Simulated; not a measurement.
# NiO2: convergence and cost, part 2 of 2

This session on NiO2 sets out to test the plane-wave cutoff on the displaced cell, then see how the k-point mesh on the displaced cell moves the results.

DFT PBE, scalar-relativistic, plane waves, PAW. Earlier steps stand in the parts before.

## 10. K-point mesh on the displaced cell: 4×4×2

File input.yaml:

```yaml
crystal:
  lattice:
    - [2.4482853192, -1.4221296618, -0.0247521763]
    - [2.4265736807, 1.384514466, -0.0016484302]
    - [-1.6316464897, 0.0495537344, 4.5668505524]
  atoms:
    - { symbol: Ni, position: [-0.0104088827, -0.0020777237, 0.0049260514] }
    - { symbol: O, position: [0.7503657836, 0.725167973, 0.2353168525] }
    - { symbol: O, position: [0.2615732865, 0.2600882351, 0.7827104313] }
basis:
  ecutwfc: 420
kpoints:
  mp_grid: { grid: [4, 4, 2] }
hamiltonian:
  xc: pbe
scf:
  occupations: { method: gaussian, width: 0.02 }
output:
  forces: true
  stress: true
  eigenvalues: true
```

Launch:

```
> dft run input.yaml --threads 1 --pin off --max-ram 2560MiB --backend cpu --events-out ev --progress --plain --runs-dir out
```

What it wrote, cut to the lines that bear on the results:

```text
Warning: RAYON_NUM_THREADS=1 ignored (pool sized by the plan → 1); use --threads N
[...]
Pseudopotentials: kind: paw
Pseudopotential: Ni, paw, valence charge 18, recommended cutoff 420 eV (normal), Ni.paw
Pseudopotential: O, paw, valence charge 6, recommended cutoff 420 eV (normal), O.paw
Functional definition: PBE
[...]
Crystal: 3 atoms, lattice volume = 31.177 Å³
Basis set: ecut = 420 eV, 619 PW (Γ), exchange–correlation on 40×40×72 points (8 copies of the dense FFT grid, shifted against one another)
Bands: 19, of which v1, the nominal top of the filled ones, is band 15 counted from 1 (14 counted from 0)
Symmetry: 1 space group operations
Space group: P1 (ITA 1), of the structure as read, at distance tolerance 3.1e-5 Å
k-points: 20 of 32 (time reversal used)
[...]
SCF iter   1: F=—  HF=-6971.561405 eV  |F-HF|=—  |Δ(HF+E_count)|=         —  Δρ=9.86e-3  dr2=1.63e-2  ethr=1.77e-3  ⟨swp⟩=5.3  Hψ=1644  notcnv=0
[...]
SCF iter   8: F=-6971.559123 eV  HF=-6971.559123 eV  |F-HF|=4.86e-9  |Δ(HF+E_count)|=   7.65e-8  Δρ=1.05e-5  dr2=1.30e-8  ethr=3.33e-10  ⟨swp⟩=5.5  Hψ=1698  notcnv=0
[...]
SCF converged after 8 iterations
Free energy (F): -6971.559123 eV
[...]
E sigma→0 (E₀):  -6971.559123 eV
Fermi energy:    7.617018 eV
[...]
--- Forces (eV/Å), atoms counted from 1 ---
  atom   1  Ni     0.37295220    -0.56995523     0.48668101
  atom   2  O      0.07387376     0.32879247    -1.68083051
  atom   3  O     -0.44683937     0.24117702     1.19412598
[...]
--- Stress (GPa, compression-positive) ---
       -6.257410       1.813690       2.931912
        1.813692      -4.197986       0.304208
        2.931920       0.304211     -12.604132
  P = ⅓ Tr σ = -7.6865 GPa (-76.865 kbar)
--- Band table (eV; the first three rows and the last of 20) ---
  k-point 0: bands = ["-96.7496", "-57.1485", "-57.1119", "-57.0009", "-11.7628", "-9.7428", "1.6107", "2.4866", "2.5837", "5.2926", "5.3484", "6.4404", "6.5790", "6.7100", "6.8457", "9.1959", "9.3473", "14.7068", "18.2994"]
[...]
```

It took 3 s on 1 thread of Intel Xeon at 2.50GHz (Skylake/Cascade Lake), shared host; peak memory 0.3 GiB.

This run gives -2323.8530 eV/atom at zero smearing, pressure -7.69 GPa, largest force 1.714 eV/Å and a gap of 0.90 eV on the mesh.

## 11. K-point mesh on the displaced cell set to 6×6×4

input.yaml, as its differences from that of step 10:

```diff
@@ -12,3 +12,3 @@
 kpoints:
-  mp_grid: { grid: [4, 4, 2] }
+  mp_grid: { grid: [6, 6, 4] }
 hamiltonian:
```

Launch:

```
> dft run input.yaml --threads 1 --pin off --max-ram 2560MiB --backend cpu --events-out ev --progress --plain --runs-dir out
```

What it wrote, cut to the lines that bear on the results:

```text
Warning: RAYON_NUM_THREADS=1 ignored (pool sized by the plan → 1); use --threads N
[...]
Pseudopotentials: kind: paw
Pseudopotential: Ni, paw, valence charge 18, recommended cutoff 420 eV (normal), Ni.paw
Pseudopotential: O, paw, valence charge 6, recommended cutoff 420 eV (normal), O.paw
Functional definition: PBE
[...]
Crystal: 3 atoms, lattice volume = 31.177 Å³
Basis set: ecut = 420 eV, 619 PW (Γ), exchange–correlation on 40×40×72 points (8 copies of the dense FFT grid, shifted against one another)
Bands: 19, of which v1, the nominal top of the filled ones, is band 15 counted from 1 (14 counted from 0)
Symmetry: 1 space group operations
Space group: P1 (ITA 1), of the structure as read, at distance tolerance 3.1e-5 Å
k-points: 76 of 144 (time reversal used)
[...]
SCF iter   1: F=—  HF=-6971.578884 eV  |F-HF|=—  |Δ(HF+E_count)|=         —  Δρ=8.78e-3  dr2=1.07e-2  ethr=1.77e-3  ⟨swp⟩=5.2  Hψ=6143  notcnv=0
[...]
SCF iter   8: F=-6971.577503 eV  HF=-6971.577503 eV  |F-HF|=1.04e-8  |Δ(HF+E_count)|=   8.71e-9  Δρ=1.52e-5  dr2=3.01e-8  ethr=3.33e-10  ⟨swp⟩=3.9  Hψ=6650  notcnv=0
[...]
SCF converged after 8 iterations
Free energy (F): -6971.577503 eV
[...]
E sigma→0 (E₀):  -6971.577503 eV
Fermi energy:    7.748634 eV
[...]
--- Forces (eV/Å), atoms counted from 1 ---
  atom   1  Ni     0.38394314    -0.58666638     0.49713472
  atom   2  O      0.06076436     0.33420216    -1.73532147
  atom   3  O     -0.44473319     0.25249011     1.23813033
[...]
--- Stress (GPa, compression-positive) ---
       -6.730008       1.800600       2.692909
        1.800600      -4.518993       0.272704
        2.692912       0.272706     -12.336103
  P = ⅓ Tr σ = -7.8617 GPa (-78.617 kbar)
--- Band table (eV; the first three rows and the last of 76) ---
  k-point 0: bands = ["-96.7357", "-57.1377", "-57.1000", "-56.9834", "-11.7658", "-9.7488", "1.6144", "2.4874", "2.5865", "5.3039", "5.3578", "6.4322", "6.5685", "6.7161", "6.8494", "9.1953", "9.3442", "14.7048", "18.2960"]
[...]
```

It took 9.3 s on 1 thread of Intel Xeon at 2.50GHz (Skylake/Cascade Lake), shared host; peak memory 0.36 GiB.

Result: -2323.8592 eV/atom at zero smearing, pressure -7.86 GPa, largest force 1.768 eV/Å and a gap of 0.92 eV on the mesh.

## 12. K-point mesh on the displaced cell set to 8×8×4

input.yaml, as its differences from that of step 11:

```diff
@@ -12,3 +12,3 @@
 kpoints:
-  mp_grid: { grid: [6, 6, 4] }
+  mp_grid: { grid: [8, 8, 4] }
 hamiltonian:
```

Launch:

```
> dft run input.yaml --threads 1 --pin off --max-ram 2560MiB --backend cpu --events-out ev --progress --plain --runs-dir out
```

What it wrote, cut to the lines that bear on the results:

```text
Warning: RAYON_NUM_THREADS=1 ignored (pool sized by the plan → 1); use --threads N
[...]
Pseudopotentials: kind: paw
Pseudopotential: Ni, paw, valence charge 18, recommended cutoff 420 eV (normal), Ni.paw
Pseudopotential: O, paw, valence charge 6, recommended cutoff 420 eV (normal), O.paw
Functional definition: PBE
[...]
Crystal: 3 atoms, lattice volume = 31.177 Å³
Basis set: ecut = 420 eV, 619 PW (Γ), exchange–correlation on 40×40×72 points (8 copies of the dense FFT grid, shifted against one another)
Bands: 19, of which v1, the nominal top of the filled ones, is band 15 counted from 1 (14 counted from 0)
Symmetry: 1 space group operations
Space group: P1 (ITA 1), of the structure as read, at distance tolerance 3.1e-5 Å
k-points: 132 of 256 (time reversal used)
[...]
SCF iter   1: F=—  HF=-6971.578538 eV  |F-HF|=—  |Δ(HF+E_count)|=         —  Δρ=8.76e-3  dr2=1.08e-2  ethr=1.77e-3  ⟨swp⟩=5.2  Hψ=10693  notcnv=0
[...]
SCF iter   8: F=-6971.577169 eV  HF=-6971.577169 eV  |F-HF|=8.77e-9  |Δ(HF+E_count)|=   1.20e-8  Δρ=1.46e-5  dr2=2.84e-8  ethr=3.33e-10  ⟨swp⟩=3.8  Hψ=11206  notcnv=0
[...]
SCF converged after 8 iterations
Free energy (F): -6971.577169 eV
[...]
E sigma→0 (E₀):  -6971.577169 eV
Fermi energy:    7.671398 eV
[...]
--- Forces (eV/Å), atoms counted from 1 ---
  atom   1  Ni     0.38305442    -0.58537997     0.49590894
  atom   2  O      0.06123488     0.33365110    -1.72982323
  atom   3  O     -0.44431491     0.25175432     1.23385640
[...]
--- Stress (GPa, compression-positive) ---
       -6.729875       1.796016       2.696261
        1.796015      -4.510243       0.276801
        2.696265       0.276803     -12.326493
  P = ⅓ Tr σ = -7.8555 GPa (-78.555 kbar)
--- Band table (eV; the first three rows and the last of 132) ---
  k-point 0: bands = ["-96.7361", "-57.1379", "-57.1000", "-56.9846", "-11.7660", "-9.7488", "1.6138", "2.4874", "2.5866", "5.3036", "5.3575", "6.4325", "6.5689", "6.7155", "6.8484", "9.1956", "9.3444", "14.7047", "18.2961"]
[...]
```

It took 16 s on 1 thread of Intel Xeon at 2.50GHz (Skylake/Cascade Lake), shared host; peak memory 0.39 GiB.

Result: -2323.8591 eV/atom at zero smearing, pressure -7.86 GPa, largest force 1.763 eV/Å and a gap of 0.80 eV on the mesh.

## 13. What the k-point mesh on the displaced cell changes

ΔE: energy per atom at zero smearing, less that of the run at 10×10×6. Pressure is positive in compression.

| mesh | ΔE (meV/atom) | pressure (GPa) | largest change of a force component (eV/Å) | gap on the mesh (eV) | irreducible points | SCF cycles | CPU time |
| --- | --- | --- | --- | --- | --- | --- | --- |
| 1×1×1 | 1722 | 4.80 | 1.648 | 1.950 | 1 | 12 | 1.3 s |
| 4×4×2 | 6.05 | -7.69 | 0.049 | 0.898 | 20 | 8 | 2.9 s |
| 6×6×4 | -0.08 | -7.86 | 0.006 | 0.917 | 76 | 8 | 9 s |
| 8×8×4 | 0.03 | -7.86 | 0.001 | 0.803 | 132 | 8 | 16 s |
| 10×10×6 | 0.00 | -7.85 | 0.000 | 0.821 | 304 | 8 | 36 s |

The times were taken beside other jobs on the same host; read them as orders of magnitude.

## 14. Results

This closing draws on all 2 parts.

```
                                                                        quantity                       value
plane-wave cutoff on the displaced cell: within 10 and 1 meV/atom of 600 eV from  420 eV; none of the others
    k-point mesh on the displaced cell: within 10 and 1 meV/atom of 10×10×6 from                4×4×2; 6×6×4
```

In words: The energy still moves by 5.20 meV/atom between the last two values of the plane-wave cutoff on the displaced cell, so 1 meV/atom is not shown to be reached. Total energies converge more slowly with the cutoff than differences between like structures do. The pressure is off by up to 34.1 GPa. Forces stay within 0.01 eV/Å of the reference from 420 eV on. In the sweep of the k-point mesh on the displaced cell, 6×6×4 already comes within 1 meV/atom of the reference, and so do all later runs, at about 0.25 of the reference's time. The reference is only the best run made, not a proven limit. A mesh shows the true gap only if it holds both band edges, so the gap need not fall steadily as the mesh grows. The error changes sign along the series, since a k mesh isn't variational. Forces stay within 0.01 eV/Å of the reference from 6×6×4 on. The listed cell is far from this method's equilibrium (-10.0 GPa, forces up to 1.77 eV/Å), so its values are not those of the relaxed crystal. 
